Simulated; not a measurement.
# MoS2 (P-3m1): convergence test of the k-point mesh from a Python script

How fine a k-point mesh does MoS2 (P-3m1) need? A script is to give a convergence test of the k-point mesh; the system is MoS2 (P-3m1).

Computed with an electronic-structure code, driven from Python. Level of theory: DFT LDA, plane waves, PAW.

### Step 1. Starting point

It takes space group P-3m1 (No. 164, trigonal). Conventional cell: a = 3.185 Å, b = 3.185 Å, c = 21.671 Å, α = 90.00°, β = 90.00°, γ = 120.00°. Mo (site symmetry 3m) is surrounded by 6 S at 2.40 to 2.41 Å. S (site symmetry 3m) is surrounded by 3 Mo at 2.40 Å. Around S (site symmetry 3m) lie 3 Mo at 2.41 Å.

The script holds or builds the structure itself.

### Step 2. The script

mos2.py

```python
"""k-point test for MoS2."""

import dft as az
from ase import Atoms

atoms = Atoms(
    ["Mo", "Mo", "S", "S", "S", "S"],
    scaled_positions=[
        (2 / 3, 1 / 3, 0.14883977),
        (1 / 3, 2 / 3, 0.85116023),
        (1 / 3, 2 / 3, 0.22037461),
        (2 / 3, 1 / 3, 0.922749),
        (1 / 3, 2 / 3, 0.077251),
        (2 / 3, 1 / 3, 0.77962539),
    ],
    cell=[
        (3.18454146, 0.0, 0.0),
        (-1.59227073, 2.7578938, 0.0),
        (0.0, 0.0, 21.67053472),
    ],
    pbc=True,
)
cell = az.Crystal.from_ase(atoms)

setup = (
    cell.calculation()
    .basis(31 * az.Ry)
    .occupations(az.OccupationsMethod.COLD)
    .functional("lda")
    .pseudopotentials("paw")
    .forces()
    .stress()
)

rows = []
for value in [0.9, 0.7, 0.55, 0.45, 0.35]:
    summary = setup.kpoints(spacing=value).run(threads=1).report
    rows.append((value, summary["free_energy_ev"] / len(summary["lattice"]["sites"]), summary["n_iterations"], sum(summary["stress_gpa"][i][i] for i in range(3)) / 3, max(abs(f) for row in summary["forces_ev_ang"] for f in row), summary["n_kpoints"]))

print("spacing (1/A)   F/atom (eV)    iterations       P (GPa)  max component (eV/A)      k-points")
for row in rows:
    print(f"{str(row[0]):>12s}  {row[1]:12.5f}  {row[2]:12d}  {row[3]:12.3f}  {row[4]:20.4f}  {row[5]:12d}")

# differences from the last row
for row in rows[:-1]:
    shift = 1000 * (row[1] - rows[-1][1])
    print(f"{row[0]}: {shift:+.2f} meV/atom" + ("  (within 2 meV)" if abs(shift) < 2 else ""))
```

### Step 3. What the engine is handed

The engine receives this input (first run):

```yaml
crystal:
  lattice:
    - [3.18454146, 0.0, 0.0]
    - [-1.59227073, 2.7578938, 0.0]
    - [0.0, 0.0, 21.67053472]
  atoms:
    - { symbol: Mo, position: [0.6666666666666666, 0.3333333333333333, 0.14883977] }
    - { symbol: Mo, position: [0.3333333333333333, 0.6666666666666666, 0.85116023] }
    - { symbol: S, position: [0.3333333333333333, 0.6666666666666666, 0.22037461] }
    - { symbol: S, position: [0.6666666666666666, 0.3333333333333333, 0.922749] }
    - { symbol: S, position: [0.3333333333333333, 0.6666666666666666, 0.077251] }
    - { symbol: S, position: [0.6666666666666666, 0.3333333333333333, 0.7796253900000001] }
basis:
  ecutwfc: 421.77648681281397
kpoints:
  mp_grid:
    kspacing: 0.9
hamiltonian:
  xc: lda
  pseudopotentials:
    kind: paw
scf:
  occupations:
    method: cold
output:
  forces: true
  stress: true
```

### Step 4. Running it

The run is started by

```bash
$ python mos2.py
```

Standard output:

```text
spacing (1/A)   F/atom (eV)    iterations       P (GPa)  max component (eV/A)      k-points
         0.9   -2194.93774             9        -3.504                0.5559             3
         0.7   -2194.94446             9        -3.515                0.4069             4
        0.55   -2194.92476             9        -3.284                0.3765             5
        0.45   -2194.92481             9        -3.299                0.3743             7
        0.35   -2194.92530             9        -3.304                0.3795             8
0.9: -12.44 meV/atom
0.7: -19.17 meV/atom
0.55: +0.54 meV/atom  (within 2 meV)
0.45: +0.48 meV/atom  (within 2 meV)
```

It took 13 s on 1 thread of Arm Neoverse V1, shared host; peak memory 0.45 GiB.

### Step 5. What changed from run to run

The engine's inputs for some of the other runs:

Run 2, against run 1:

```diff
@@ -17 +17 @@
-    kspacing: 0.9
+    kspacing: 0.7
```

Run 3, against run 1:

```diff
@@ -17 +17 @@
-    kspacing: 0.9
+    kspacing: 0.55
```

Run 4, against run 1:

```diff
@@ -17 +17 @@
-    kspacing: 0.9
+    kspacing: 0.45
```

### Step 6. The runs side by side

From the records of these 5 runs:

| run | k spacing | energy from run 5 (meV/atom) | pressure (GPa) | SCF cycles | CPU time (s) |
| --- | --- | --- | --- | --- | --- |
| 1 | 0.9 | -12.44 | -3.50 | 9 | 1.7 |
| 2 | 0.7 | -19.17 | -3.52 | 9 | 1.8 |
| 3 | 0.55 | 0.54 | -3.28 | 9 | 2.3 |
| 4 | 0.45 | 0.48 | -3.30 | 9 | 2.8 |
| 5 | 0.35 | 0.00 | -3.30 | 9 | 3.4 |

### Step 7. Outcome

| quantity | value |
| --- | --- |
| runs compared | 5 |
| last run but one, from the last | +0.48 meV/atom |
| within 5 meV/atom of the last run from | 0.55 |

In words: From a spacing of 0.55 (5×5×1) on it stays within 2 meV an atom of the value at a spacing of 0.35 (7×7×1); the first row (a spacing of 0.9 (3×3×1)) is off by 12.4 meV and the last but one by 0.48 meV. It goes up and down, since the sum over k-points isn't variational. The pressure moves from -3.50 to -3.30 GPa. What to keep in mind:
- Spin is left out of this run.
- The cell holds layers, chains or clusters in vacuum, no bulk phase; its stress is averaged over the vacuum too and scales with the cell's height.
- Pressure is positive in compression.
- This cell is a computed structure, which may not be the phase found in nature.
- Shifts are counted from the finest mesh, which is itself no proven limit.
